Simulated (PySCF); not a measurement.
**Methyltrichlorosilane (CH3Cl3Si): NMR shifts, electronic excitations and K edges in gas and solvents**

Aim: compute the NMR shifts, electronic excitations and K edges of Methyltrichlorosilane (CH3Cl3Si) (`C[Si](Cl)(Cl)Cl`), and see what a dielectric continuum does where one was used.

Programs: PySCF 2.14.0, with density-fitted response routines of our own. Each step states its level of theory. These are calculated values for one molecule, in the gas phase or a continuum, unless marked as measured. Atoms count from 0, in the outputs and in this text.

**The experiment to reproduce.**

U. Herzog, Habilitationsschrift, TU Bergakademie Freiberg, 2002/2003 reports, for a solution: ²⁹Si shift of Si1 against TMS 12.7 ppm.

The results are compared with them further down.

**1. The molecule as given**

8 atoms, charge 0, multiplicity 1; geometry from: GFN2-xTB.

Bonds of the start (Å): C0–Si1 1.90, Si1–Cl2 2.02, Si1–Cl3 2.02, Si1–Cl4 2.02, C0–H5 1.09, C0–H6 1.09, C0–H7 1.09.

**2. Optimising the geometry at PBE0-D3(BJ)/def2-SVP**

What the job is given:

```
{"job": {"xc": "PBE0", "basis": "def2-SVP", "d3": "d3bj", "grid": 1, "kind": "geom"}, "charge": 0, "multiplicity": 1}
C      1.057153     0.000104     0.106992
Si    -0.832196     0.001261    -0.090102
Cl    -1.711825    -0.470578     1.669144
Cl    -1.384820    -1.354667    -1.485392
Cl    -1.467019     1.832856    -0.668097
H      1.551192     0.246518    -0.828623
H      1.376534     0.727843     0.847921
H      1.420038    -0.973925     0.423592
```

The program printed:

```text
step   0  E = -1709.00866028  max force = 0.032370
step   1  E = -1709.01052142  max force = 0.006387
step   2  E = -1709.01115974  max force = 0.003455
step   3  E = -1709.01125361  max force = 0.000662
step   4  E = -1709.01126393  max force = 0.000550
step   5  E = -1709.01125605  max force = 0.001385
step   6  E = -1709.01124395  max force = 0.001728
step   7  E = -1709.01124723  max force = 0.001243
step   8  E = -1709.01125494  max force = 0.000979
step   9  E = -1709.01126290  max force = 0.000666
step  10  E = -1709.01127032  max force = 0.000352
optimisation converged
```

Wall time 51 s (1 thread, shared host).

The steps of the relaxation:

```csv
step,energy from step 0 (eV),largest force component (eV/Å)
0,0.0000,1.6645
1,-0.0506,0.3284
2,-0.0680,0.1777
3,-0.0706,0.0340
4,-0.0708,0.0283
5,-0.0706,0.0712
6,-0.0703,0.0889
7,-0.0704,0.0639
8,-0.0706,0.0503
9,-0.0708,0.0342
10,-0.0710,0.0181
```

Distances of close pairs at the start and the end, largest changes first:

```csv
bond,before (Å),after (Å),change (Å)
C0–Si1,1.900,1.846,-0.054
Si1–Cl2,2.023,2.054,+0.031
Si1–Cl4,2.023,2.052,+0.029
Si1–Cl3,2.023,2.051,+0.028
C0–H6,1.087,1.100,+0.014
C0–H5,1.086,1.100,+0.014
C0–H7,1.087,1.100,+0.013
```

The next job starts from the end point, and lists it.

```csv
at the end point,value
point group (found at 0.08 Å tolerance),C3v
"rotational constants (GHz, main isotopes)","1.741, 1.735, 1.293"
dipole moment (D),2.09
```

**3. Shielding tensors: PBE0/pcSseg-1 in chloroform**

What the job is given:

```
{"job": {"kind": "nmr", "xc": "PBE0", "basis": "pcSseg-1", "solvent": "chloroform", "pop": true}, "charge": 0, "multiplicity": 1}
C      0.221911    -0.085075     0.193163
Si    -1.622661    -0.035593     0.156413
Cl    -2.387836    -0.471019     2.011973
Cl    -2.360916    -1.399775    -1.185293
Cl    -2.275878     1.829463    -0.397313
H      0.629865     0.155635    -0.799619
H      0.595364     0.650454     0.921237
H      0.567774    -1.086473     0.489126
```

Level: GIAO PBE0/pcSseg-1 NMR shielding, non-relativistic, IEF-PCM chloroform.

The program printed:

```text
coarse grid: 9448 points
cycle   1  E = -1709.4034868074  dE =  4.379e-01  |g| = 4.539e-01  |ddm| = 2.634e+00
cycle   2  E = -1709.3896884230  dE =  1.380e-02  |g| = 5.273e-01  |ddm| = 1.024e+00
cycle   3  E = -1709.4582607632  dE = -6.857e-02  |g| = 3.389e-02  |ddm| = 5.620e-01
cycle   4  E = -1709.4584926585  dE = -2.319e-04  |g| = 1.539e-02  |ddm| = 4.531e-02
cycle   5  E = -1709.4585538816  dE = -6.122e-05  |g| = 3.712e-03  |ddm| = 1.785e-02
cycle   6  E = -1709.4585572448  dE = -3.363e-06  |g| = 1.083e-03  |ddm| = 4.391e-03
final grid: 74488 points
cycle   7  E = -1709.4837192422  dE = -2.473e-05  |g| = 6.178e-03  |ddm| = 1.289e-02
cycle   8  E = -1709.4837174330  dE =  1.809e-06  |g| = 6.069e-03  |ddm| = 8.846e-03
cycle   9  E = -1709.4837263646  dE = -8.932e-06  |g| = 7.606e-04  |ddm| = 5.053e-03
cycle  10  E = -1709.4837264720  dE = -1.074e-07  |g| = 1.106e-04  |ddm| = 6.874e-04
cycle  11  E = -1709.4837264747  dE = -2.698e-09  |g| = 3.176e-05  |ddm| = 1.489e-04
cycle  12  E = -1709.4837264750  dE = -2.324e-10  |g| = 6.556e-06  |ddm| = 3.885e-05
converged SCF energy = -1709.4837264750

GIAO shielding tensors (ppm)
atom      isotropic    diamagn.    paramagn.     s11        s22        s33       span
  0 C      172.766     256.366     -83.600    163.774    164.086    190.440     26.666
  1 Si     307.682     874.337    -566.655    291.261    291.670    340.113     48.852
  2 Cl     808.201    1146.653    -338.452    687.447    766.329    970.828    283.381
  3 Cl     808.552    1147.017    -338.465    687.901    767.964    969.792    281.891
  4 Cl     808.205    1147.107    -338.903    687.675    766.895    970.044    282.368
  5 H       30.181      30.696      -0.515     25.955     27.729     36.857     10.902
  6 H       30.193      30.272      -0.079     25.986     27.806     36.788     10.801
  7 H       30.186      30.168       0.018     25.964     27.742     36.853     10.890
```

It took 15 s on 1 thread, shared host.

Shifts follow as δ = σ(reference) − σ, with reference shieldings (ppm) from runs at the same level and on the same kind of geometry: ¹H TMS 31.25, ¹³C TMS 185.2, ²⁹Si TMS 351.9. The references are single molecules in the same continuum. Atoms listed in one row are averaged.

```csv
atoms,environment,σ (ppm),δ (ppm),measured
C0,methyl carbon bonded to Si,172.8,12.4,–
"H5, H6, H7",hydrogen on a methyl carbon bonded to Si,30.19,1.06,–
Si1,"silicon bonded to C, 3 Cl",307.7,44.2,12.7
"Cl2, Cl3, Cl4",chlorine bonded to Si,808,–,–
```

Measured data from: solution; U. Herzog, Habilitationsschrift, TU Bergakademie Freiberg, 2002/2003, against TMS.

Charges from the same density, by scheme (e):

```csv
atoms,Mulliken,IAO,Hirshfeld,ESP fit
C0,-0.61,-0.74,-0.21,-0.46
Si1,0.95,1.09,0.39,0.36
"Cl2, Cl3, Cl4",-0.29,-0.30,-0.12,-0.14
```

Mayer bond orders: C0–Si1 1.03, Si1–Cl2 1.01, Si1–Cl3 1.01, Si1–Cl4 1.01.

**4. NMR shieldings: PBE0/pcSseg-1 in dichloromethane**

The job, as its differences from that of step 3:

```diff
@@ -1,2 +1,2 @@
-{"job": {"kind": "nmr", "xc": "PBE0", "basis": "pcSseg-1", "solvent": "chloroform", "pop": true}, "charge": 0, "multiplicity": 1}
+{"job": {"kind": "nmr", "xc": "PBE0", "basis": "pcSseg-1", "solvent": "dichloromethane", "pop": false}, "charge": 0, "multiplicity": 1}
 C      0.221911    -0.085075     0.193163
```

With the program's defaults for keys left out, this is: GIAO PBE0/pcSseg-1 NMR shielding, non-relativistic, IEF-PCM dichloromethane.

The program printed:

```text
coarse grid: 9448 points
cycle   1  E = -1709.4044341356  dE =  4.370e-01  |g| = 4.526e-01  |ddm| = 2.634e+00
cycle   2  E = -1709.3918624468  dE =  1.257e-02  |g| = 5.213e-01  |ddm| = 1.016e+00
cycle   3  E = -1709.4588863226  dE = -6.702e-02  |g| = 3.189e-02  |ddm| = 5.535e-01
cycle   4  E = -1709.4590906209  dE = -2.043e-04  |g| = 1.456e-02  |ddm| = 4.297e-02
cycle   5  E = -1709.4591453962  dE = -5.478e-05  |g| = 3.514e-03  |ddm| = 1.700e-02
cycle   6  E = -1709.4591483915  dE = -2.995e-06  |g| = 1.102e-03  |ddm| = 4.190e-03
final grid: 74488 points
cycle   7  E = -1709.4843104809  dE = -2.473e-05  |g| = 6.211e-03  |ddm| = 1.292e-02
cycle   8  E = -1709.4843086510  dE =  1.830e-06  |g| = 6.110e-03  |ddm| = 8.901e-03
cycle   9  E = -1709.4843177179  dE = -9.067e-06  |g| = 7.574e-04  |ddm| = 5.077e-03
cycle  10  E = -1709.4843178237  dE = -1.058e-07  |g| = 1.080e-04  |ddm| = 6.802e-04
cycle  11  E = -1709.4843178262  dE = -2.568e-09  |g| = 3.083e-05  |ddm| = 1.450e-04
cycle  12  E = -1709.4843178265  dE = -2.119e-10  |g| = 6.414e-06  |ddm| = 3.767e-05
converged SCF energy = -1709.4843178265

GIAO shielding tensors (ppm)
atom      isotropic    diamagn.    paramagn.     s11        s22        s33       span
  0 C      172.768     256.379     -83.610    163.692    164.008    190.606     26.914
  1 Si     307.408     874.356    -566.949    290.227    290.637    341.359     51.132
  2 Cl     809.170    1146.676    -337.506    688.394    767.288    971.829    283.435
  3 Cl     809.505    1147.041    -337.535    688.823    768.900    970.794    281.971
  4 Cl     809.169    1147.130    -337.962    688.616    767.843    971.047    282.431
  5 H       30.139      30.646      -0.506     25.899     27.678     36.841     10.943
  6 H       30.153      30.222      -0.068     25.931     27.757     36.773     10.841
  7 H       30.145      30.116       0.029     25.907     27.691     36.837     10.930
```

Wall time 13 s (1 thread, shared host).

In short: σ C0 172.8, Si1 307.4, Cl2 809, H5 30.15 ppm (means over like atoms).

**5. Nuclear shieldings: PBE0/pcSseg-1 in methanol**

The job, as its differences from that of step 4:

```diff
@@ -1,2 +1,2 @@
-{"job": {"kind": "nmr", "xc": "PBE0", "basis": "pcSseg-1", "solvent": "dichloromethane", "pop": false}, "charge": 0, "multiplicity": 1}
+{"job": {"kind": "nmr", "xc": "PBE0", "basis": "pcSseg-1", "solvent": "methanol", "pop": false}, "charge": 0, "multiplicity": 1}
 C      0.221911    -0.085075     0.193163
```

With the program's defaults for keys left out, this is: GIAO PBE0/pcSseg-1 NMR shielding, non-relativistic, IEF-PCM methanol.

The program printed:

```text
coarse grid: 9448 points
cycle   1  E = -1709.4052720827  dE =  4.361e-01  |g| = 4.514e-01  |ddm| = 2.634e+00
cycle   2  E = -1709.3937787961  dE =  1.149e-02  |g| = 5.161e-01  |ddm| = 1.010e+00
cycle   3  E = -1709.4594473138  dE = -6.567e-02  |g| = 3.018e-02  |ddm| = 5.461e-01
cycle   4  E = -1709.4596297652  dE = -1.825e-04  |g| = 1.379e-02  |ddm| = 4.094e-02
cycle   5  E = -1709.4596788819  dE = -4.912e-05  |g| = 3.325e-03  |ddm| = 1.623e-02
cycle   6  E = -1709.4596815405  dE = -2.659e-06  |g| = 1.123e-03  |ddm| = 4.003e-03
final grid: 74488 points
cycle   7  E = -1709.4848437523  dE = -2.473e-05  |g| = 6.245e-03  |ddm| = 1.295e-02
cycle   8  E = -1709.4848418997  dE =  1.853e-06  |g| = 6.152e-03  |ddm| = 8.957e-03
cycle   9  E = -1709.4848511049  dE = -9.205e-06  |g| = 7.549e-04  |ddm| = 5.103e-03
cycle  10  E = -1709.4848512093  dE = -1.044e-07  |g| = 1.056e-04  |ddm| = 6.745e-04
cycle  11  E = -1709.4848512118  dE = -2.441e-09  |g| = 3.001e-05  |ddm| = 1.416e-04
cycle  12  E = -1709.4848512120  dE = -2.001e-10  |g| = 6.290e-06  |ddm| = 3.663e-05
converged SCF energy = -1709.4848512120

GIAO shielding tensors (ppm)
atom      isotropic    diamagn.    paramagn.     s11        s22        s33       span
  0 C      172.768     256.389     -83.620    163.615    163.935    190.756     27.141
  1 Si     307.168     874.373    -567.205    289.301    289.711    342.491     53.190
  2 Cl     810.036    1146.696    -336.660    689.239    768.142    972.727    283.488
  3 Cl     810.358    1147.061    -336.702    689.647    769.734    971.693    282.046
  4 Cl     810.030    1147.151    -337.121    689.456    768.687    971.947    282.492
  5 H       30.103      30.601      -0.498     25.848     27.633     36.826     10.978
  6 H       30.118      30.177      -0.059     25.883     27.713     36.759     10.876
  7 H       30.108      30.070       0.038     25.856     27.646     36.823     10.966
```

It took 13 s on 1 thread, shared host.

Key values: σ C0 172.8, Si1 307.2, Cl2 810, H5 30.11 ppm (means over like atoms).

**6. NMR shieldings: WP04/pcSseg-1 in chloroform**

The job, as its differences from that of step 5:

```diff
@@ -1,2 +1,2 @@
-{"job": {"kind": "nmr", "xc": "PBE0", "basis": "pcSseg-1", "solvent": "methanol", "pop": false}, "charge": 0, "multiplicity": 1}
+{"job": {"kind": "nmr", "xc": "WP04", "basis": "pcSseg-1", "solvent": "chloroform", "pop": false}, "charge": 0, "multiplicity": 1}
 C      0.221911    -0.085075     0.193163
```

Level: GIAO WP04/pcSseg-1 NMR shielding, non-relativistic, IEF-PCM chloroform.

The program printed:

```text
coarse grid: 9448 points
cycle   1  E = -1726.7680089092  dE =  4.044e-01  |g| = 7.685e-01  |ddm| = 2.723e+00
cycle   2  E = -1726.7144869478  dE =  5.352e-02  |g| = 8.846e-01  |ddm| = 1.631e+00
cycle   3  E = -1726.8937772411  dE = -1.793e-01  |g| = 1.029e-01  |ddm| = 9.608e-01
cycle   4  E = -1726.8962869959  dE = -2.510e-03  |g| = 1.879e-02  |ddm| = 1.285e-01
cycle   5  E = -1726.8963681981  dE = -8.120e-05  |g| = 9.527e-03  |ddm| = 2.625e-02
cycle   6  E = -1726.8963905563  dE = -2.236e-05  |g| = 1.313e-03  |ddm| = 8.869e-03
cycle   7  E = -1726.8963909015  dE = -3.453e-07  |g| = 9.546e-05  |ddm| = 1.044e-03
final grid: 74488 points
cycle   8  E = -1726.9189401695  dE = -2.004e-05  |g| = 5.564e-03  |ddm| = 1.420e-02
cycle   9  E = -1726.9189332527  dE =  6.917e-06  |g| = 7.442e-03  |ddm| = 1.090e-02
cycle  10  E = -1726.9189477132  dE = -1.446e-05  |g| = 4.239e-04  |ddm| = 6.669e-03
cycle  11  E = -1726.9189477369  dE = -2.371e-08  |g| = 1.217e-04  |ddm| = 4.070e-04
cycle  12  E = -1726.9189477408  dE = -3.911e-09  |g| = 3.666e-05  |ddm| = 1.655e-04
cycle  13  E = -1726.9189477411  dE = -2.915e-10  |g| = 3.832e-06  |ddm| = 3.718e-05
converged SCF energy = -1726.9189477411

GIAO shielding tensors (ppm)
atom      isotropic    diamagn.    paramagn.     s11        s22        s33       span
  0 C      160.788     256.596     -95.808    152.054    152.407    177.904     25.850
  1 Si     299.404     877.051    -577.647    283.794    284.166    330.251     46.457
  2 Cl     803.743    1150.791    -347.047    672.276    744.994    993.960    321.684
  3 Cl     804.172    1151.202    -347.030    672.913    746.671    992.932    320.019
  4 Cl     803.854    1151.304    -347.450    672.672    745.677    993.213    320.540
  5 H       30.427      31.493      -1.066     26.502     28.193     36.586     10.084
  6 H       30.439      30.945      -0.506     26.529     28.262     36.525      9.997
  7 H       30.433      30.813      -0.380     26.510     28.205     36.583     10.073
```

Run time: 12 s. Hardware: 1 thread, shared host.

This run: σ C0 160.8, Si1 299.4, Cl2 804, H5 30.43 ppm (means over like atoms).

**7. Nuclear shieldings: wB97X-D/pcSseg-1 in chloroform**

The job, as its differences from that of step 6:

```diff
@@ -1,2 +1,2 @@
-{"job": {"kind": "nmr", "xc": "WP04", "basis": "pcSseg-1", "solvent": "chloroform", "pop": false}, "charge": 0, "multiplicity": 1}
+{"job": {"kind": "nmr", "xc": "wB97X-D", "basis": "pcSseg-1", "solvent": "chloroform", "pop": false}, "charge": 0, "multiplicity": 1}
 C      0.221911    -0.085075     0.193163
```

Level: GIAO wB97X-D/pcSseg-1 NMR shielding, non-relativistic, IEF-PCM chloroform.

The program printed:

```text
coarse grid: 9448 points
cycle   1  E = -1709.9780046716  dE =  4.845e-01  |g| = 4.625e-01  |ddm| = 2.560e+00
cycle   2  E = -1710.0043740798  dE = -2.637e-02  |g| = 4.024e-01  |ddm| = 9.619e-01
cycle   3  E = -1710.0421618532  dE = -3.779e-02  |g| = 1.891e-02  |ddm| = 4.034e-01
cycle   4  E = -1710.0422757051  dE = -1.139e-04  |g| = 8.047e-03  |ddm| = 3.568e-02
cycle   5  E = -1710.0422946709  dE = -1.897e-05  |g| = 3.215e-03  |ddm| = 1.120e-02
cycle   6  E = -1710.0422981036  dE = -3.433e-06  |g| = 5.051e-04  |ddm| = 4.527e-03
final grid: 74488 points
cycle   7  E = -1710.0850269248  dE = -1.284e-04  |g| = 6.588e-03  |ddm| = 3.287e-02
cycle   8  E = -1710.0850320575  dE = -5.133e-06  |g| = 5.270e-03  |ddm| = 1.264e-02
cycle   9  E = -1710.0850377874  dE = -5.730e-06  |g| = 4.050e-04  |ddm| = 4.665e-03
cycle  10  E = -1710.0850378282  dE = -4.077e-08  |g| = 1.590e-04  |ddm| = 5.654e-04
cycle  11  E = -1710.0850378351  dE = -6.877e-09  |g| = 2.842e-05  |ddm| = 1.864e-04
cycle  12  E = -1710.0850378356  dE = -4.989e-10  |g| = 5.417e-06  |ddm| = 8.074e-05
converged SCF energy = -1710.0850378356

GIAO shielding tensors (ppm)
atom      isotropic    diamagn.    paramagn.     s11        s22        s33       span
  0 C      173.112     256.936     -83.825    164.437    164.741    190.157     25.720
  1 Si     306.923     874.572    -567.649    290.095    290.534    340.139     50.044
  2 Cl     812.897    1146.905    -334.007    691.280    769.154    978.257    286.977
  3 Cl     813.167    1147.275    -334.108    691.590    770.681    977.230    285.640
  4 Cl     812.860    1147.368    -334.508    691.434    769.659    977.489    286.055
  5 H       30.308      30.991      -0.683     26.083     27.863     36.979     10.897
  6 H       30.321      30.540      -0.219     26.113     27.940     36.910     10.797
  7 H       30.314      30.427      -0.113     26.091     27.875     36.976     10.885
```

Run time: 15 s. Hardware: 1 thread, shared host.

Key values: σ C0 173.1, Si1 306.9, Cl2 813, H5 30.31 ppm (means over like atoms).

**8. Excited states and response: CAM-B3LYP/def2-SVPD**

The job, as its differences from that of step 7:

```diff
@@ -1,2 +1,2 @@
-{"job": {"kind": "nmr", "xc": "wB97X-D", "basis": "pcSseg-1", "solvent": "chloroform", "pop": false}, "charge": 0, "multiplicity": 1}
+{"job": {"kind": "uv", "xc": "CAM-B3LYP", "basis": "def2-SVPD", "dynamic": true, "nstates": 6, "ntriplets": 0}, "charge": 0, "multiplicity": 1}
 C      0.221911    -0.085075     0.193163
```

With the program's defaults for keys left out, this is: TDDFT CAM-B3LYP/def2-SVPD, vertical, gas phase, core orbitals frozen in the response.

The program printed:

```text
coarse grid: 9448 points
cycle   1  E = -1709.4200591414  dE =  4.499e-01  |g| = 4.495e-01  |ddm| = 3.428e+00
cycle   2  E = -1709.4262858420  dE = -6.227e-03  |g| = 4.454e-01  |ddm| = 1.376e+00
cycle   3  E = -1709.4803741614  dE = -5.409e-02  |g| = 3.147e-02  |ddm| = 6.652e-01
cycle   4  E = -1709.4806266345  dE = -2.525e-04  |g| = 1.442e-02  |ddm| = 7.193e-02
cycle   5  E = -1709.4806848339  dE = -5.820e-05  |g| = 3.031e-03  |ddm| = 2.150e-02
cycle   6  E = -1709.4806875864  dE = -2.753e-06  |g| = 8.589e-04  |ddm| = 5.171e-03
final grid: 74488 points
cycle   7  E = -1709.6639729926  dE = -1.132e-05  |g| = 3.444e-03  |ddm| = 3.514e-02
cycle   8  E = -1709.6639735423  dE = -5.498e-07  |g| = 3.062e-03  |ddm| = 8.568e-03
cycle   9  E = -1709.6639758993  dE = -2.357e-06  |g| = 2.599e-04  |ddm| = 3.796e-03
cycle  10  E = -1709.6639759174  dE = -1.805e-08  |g| = 5.215e-05  |ddm| = 4.286e-04
cycle  11  E = -1709.6639759181  dE = -7.499e-10  |g| = 2.171e-05  |ddm| = 1.206e-04
converged SCF energy = -1709.6639759181

Static polarisability (au): isotropic 76.334, principal 73.423 77.731 77.849

Singlet excitations
state   eV       nm        f      main configurations
  1   7.7762    159.4   0.00000   H->L 0.71, H->L+1 0.20
  2   8.0988    153.1   0.03475   H-3->L 0.49, H-2->L 0.15, H-3->L+1 0.12
  3   8.1030    153.0   0.03554   H-2->L 0.50, H-3->L 0.15, H-2->L+1 0.12
  4   8.1622    151.9   0.09783   H-1->L 0.69, H-1->L+1 0.20
  5   8.5901    144.3   0.05687   H-4->L 0.44, H->L+2 0.18, H-4->L+1 0.12
  6   8.5983    144.2   0.05880   H-5->L 0.43, H->L+3 0.18, H-5->L+1 0.11
```

Run time: 20 s. Hardware: 1 thread, shared host.

The orbitals next to the gap, with their largest atomic shares:

```csv
orbital,eV,atoms
HOMO−3,-10.94,"Cl2 49 %, Cl3 32 %, Cl4 12 %"
HOMO−2,-10.94,"Cl4 49 %, Cl3 30 %, Cl2 14 %"
HOMO−1,-10.83,"C0 22 %, Cl4 20 %, Cl2 20 %"
HOMO,-10.62,"Cl4 34 %, Cl3 33 %, Cl2 33 %"
LUMO,0.52,"Si1 26 %, Cl2 20 %, Cl3 20 %"
LUMO+1,1.28,"Si1 20 %, Cl2 17 %, Cl4 16 %"
LUMO+2,1.55,"Cl4 36 %, Cl2 23 %, Si1 18 %"
```

With each of the 6 states as a Gaussian band of 0.4 eV half-width at 1/e, the curve within the window shown has maxima at 150 nm (ε 8,500) L/(mol cm). Beyond the last state computed it falls off for lack of states. The curve at chosen wavelengths:

```csv
nm,ε (L/mol/cm)
139,2816
140,3594
142,5185
143,5921
144,6582
146,7638
147,8023
148,8303
150,8482
151,8348
152,8050
154,6994
155,6285
156,5507
157,4704
159,3179
160,2517
161,1945
163,1083
164,781
165,552
167,259
168,172
169,112
171,45
172,28
```

Ground-state properties from the same run:

```csv
property,computed
dipole moment (D),2.10
polarisability (Å³),11.31
HOMO–LUMO gap (eV),11.14
−ε(HOMO) (eV),10.62
C6 with itself (au),2348
```

**9. TDDFT and polarisability: CAM-B3LYP/def2-SVPD in chloroform**

The job, as its differences from that of step 8:

```diff
@@ -1,2 +1,2 @@
-{"job": {"kind": "uv", "xc": "CAM-B3LYP", "basis": "def2-SVPD", "dynamic": true, "nstates": 6, "ntriplets": 0}, "charge": 0, "multiplicity": 1}
+{"job": {"kind": "uv", "xc": "CAM-B3LYP", "basis": "def2-SVPD", "solvent": "chloroform", "nstates": 6, "ntriplets": 0}, "charge": 0, "multiplicity": 1}
 C      0.221911    -0.085075     0.193163
```

Method: TDDFT CAM-B3LYP/def2-SVPD, vertical, IEF-PCM chloroform (non-equilibrium linear response), core orbitals frozen in the response.

The program printed:

```text
coarse grid: 9448 points
cycle   1  E = -1709.4255794688  dE =  4.446e-01  |g| = 4.399e-01  |ddm| = 3.427e+00
cycle   2  E = -1709.4380847769  dE = -1.251e-02  |g| = 4.066e-01  |ddm| = 1.371e+00
cycle   3  E = -1709.4833900366  dE = -4.531e-02  |g| = 2.256e-02  |ddm| = 6.471e-01
cycle   4  E = -1709.4835377047  dE = -1.477e-04  |g| = 1.128e-02  |ddm| = 6.305e-02
cycle   5  E = -1709.4835735786  dE = -3.587e-05  |g| = 2.551e-03  |ddm| = 1.791e-02
cycle   6  E = -1709.4835756147  dE = -2.036e-06  |g| = 7.413e-04  |ddm| = 4.590e-03
final grid: 74488 points
cycle   7  E = -1709.6668579933  dE = -1.134e-05  |g| = 3.412e-03  |ddm| = 3.490e-02
cycle   8  E = -1709.6668586366  dE = -6.433e-07  |g| = 2.980e-03  |ddm| = 8.536e-03
cycle   9  E = -1709.6668608509  dE = -2.214e-06  |g| = 2.217e-04  |ddm| = 3.751e-03
cycle  10  E = -1709.6668608639  dE = -1.300e-08  |g| = 4.289e-05  |ddm| = 3.921e-04
cycle  11  E = -1709.6668608645  dE = -5.857e-10  |g| = 1.063e-05  |ddm| = 1.067e-04
converged SCF energy = -1709.6668608645

Static polarisability (au): isotropic 94.195, principal 90.351 96.038 96.196

Singlet excitations
state   eV       nm        f      main configurations
  1   7.8032    158.9   0.00001   H->L 0.74, H->L+1 0.17
  2   8.0758    153.5   0.12831   H-1->L 0.72, H-1->L+1 0.17
  3   8.1041    153.0   0.05140   H-3->L 0.49, H-2->L 0.18, H-3->L+1 0.10
  4   8.1076    152.9   0.05236   H-2->L 0.50, H-3->L 0.18, H-2->L+1 0.10
  5   8.6159    143.9   0.08584   H-4->L 0.51, H->L+2 0.16, H-4->L+1 0.10
  6   8.6239    143.8   0.08861   H-5->L 0.50, H->L+3 0.16, H-5->L+1 0.10
```

Wall time 18 s (1 thread, shared host).

In short: HOMO -10.62 eV, LUMO 0.57 eV; lowest singlet 7.80 eV.

[end of part 1 of 2]
